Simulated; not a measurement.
A calculation with the program of TeAs (ASE script, structure from a POSCAR):

run.py

```python
import json

import ase.io
import numpy as np
from ase.calculators.calculator import CalculationFailed, Calculator
from ase.stress import full_3x3_to_voigt_6_stress
from ase.units import GPa

import dft as az

class DftCalculator(Calculator):
    implemented_properties = ["energy", "free_energy", "forces", "stress", "magmom"]

    def calculate(self, atoms, properties, system_changes):
        super().calculate(atoms, properties, system_changes)
        structure = atoms.copy()
        structure.set_constraint()
        structure.set_momenta(None)
        structure.set_masses(None)
        outcome = (
            az.Crystal.from_ase(structure)
            .calculation()
            .basis(xc_grid=2)
            .kpoints(6, 6, 6)
            .functional("revpbe")
            .pseudopotentials(kind="paw")
            .spin("noncollinear", soc=False)
            .scf(tolerance=2e-10)
            .occupations(method="fermi_dirac", width=0.01)
            .forces()
            .stress()
            .run(threads=2)
        )
        if not outcome.report["converged"]:
            raise CalculationFailed("SCF not converged")
        report = outcome.report
        self.results = {
            "free_energy": report["lagrangian_ev"],
            "energy": report["lagrangian_ev"],
            "forces": np.array(report["forces_ev_ang"]),
            "stress": -GPa * full_3x3_to_voigt_6_stress(report["stress_gpa"]),
            "magmom": report["magnetization_mub"],
        }

np.set_printoptions(precision=5, suppress=True, linewidth=110)
atoms = ase.io.read("POSCAR", format="vasp")
atoms.set_initial_magnetic_moments([[0.289, 0.289, 0.289], [0.0, 0.0, 0.0]])
atoms.calc = DftCalculator()
print(f"free energy {atoms.get_potential_energy():.6f} eV")
print("forces (eV/A)", atoms.get_forces(), sep="\n")
print("stress (GPa, Voigt, tension positive)", atoms.get_stress() / GPa, sep="\n")
print(f"moment {atoms.get_magnetic_moment():.4f} muB")
```

POSCAR

```
TeAs
1.0
   -0.0940140000      2.9200290000      2.9870850000
    2.9021420000     -0.0630380000      2.9561100000
    2.9133270000      2.9002380000     -0.0742230000
Te As
1 1
Direct
    0.5000000000      0.5000000000      0.5000000000
    0.0000000000      0.0000000000      0.0000000000
```

Potentials or basis: built-in PAW.

Command:

```sh
$ python run.py
```

The cell isn't the ideal one: cell strained at random at fixed volume.

The cell comes from a database or a generator and needn't be the stable form of this composition.

Question: Write the same calculation in another form: native input, structure typed inline.

Answer: As run:

input.yaml

```yaml
crystal:
  lattice:
    - [-0.094014, 2.920029, 2.987085]
    - [2.902142, -0.063038, 2.95611]
    - [2.913327, 2.900238, -0.074223]
  atoms:
    - { symbol: Te, position: [0.5, 0.5, 0.5], spin: 0.501, spin_axis: [0.289, 0.289, 0.289] }
    - { symbol: As, position: [0.0, 0.0, 0.0] }
hamiltonian:
  xc: revpbe
  pseudopotentials: { kind: paw }
magnetization:
  noncollinear: true
  spin_orbit: false
kpoints:
  mp_grid: { grid: [6, 6, 6] }
scf:
  occupations: { method: fermi_dirac, width: 0.01 }
output:
  forces: true
  stress: true
  eigenvalues: true
```

Potentials or basis: built-in PAW.

Run with:

```sh
$ dft run input.yaml --threads 2 --pin off --max-ram 5120MiB --backend cpu --events-out ev --progress --plain --runs-dir out
```

Both were run:

|  | ASE script, structure from a POSCAR | native input, structure typed inline |
| --- | --- | --- |
| Pressure | 0.5 GPa | 0.5 GPa |
| Net moment | 0.00 μB per cell | 0.00 μB per cell |
| Absolute moment | 0.00 μB per cell | 0.00 μB per cell |

Keys that steer only the numerical path or the files written may differ.

Caveat: the PAW data sets come from PBE, with cores solved anew for the run's functional, which leaves a small shift of forces and pressure; the starting moments weren't kept.

Time and hardware: of two timed runs behind this (revPBE single point; inputs of 2 atoms), the shorter took 24 s of wall time and the longer 29 s, on 2 threads of Arm Neoverse V1. The hosts were shared with other jobs. The program was a development build.
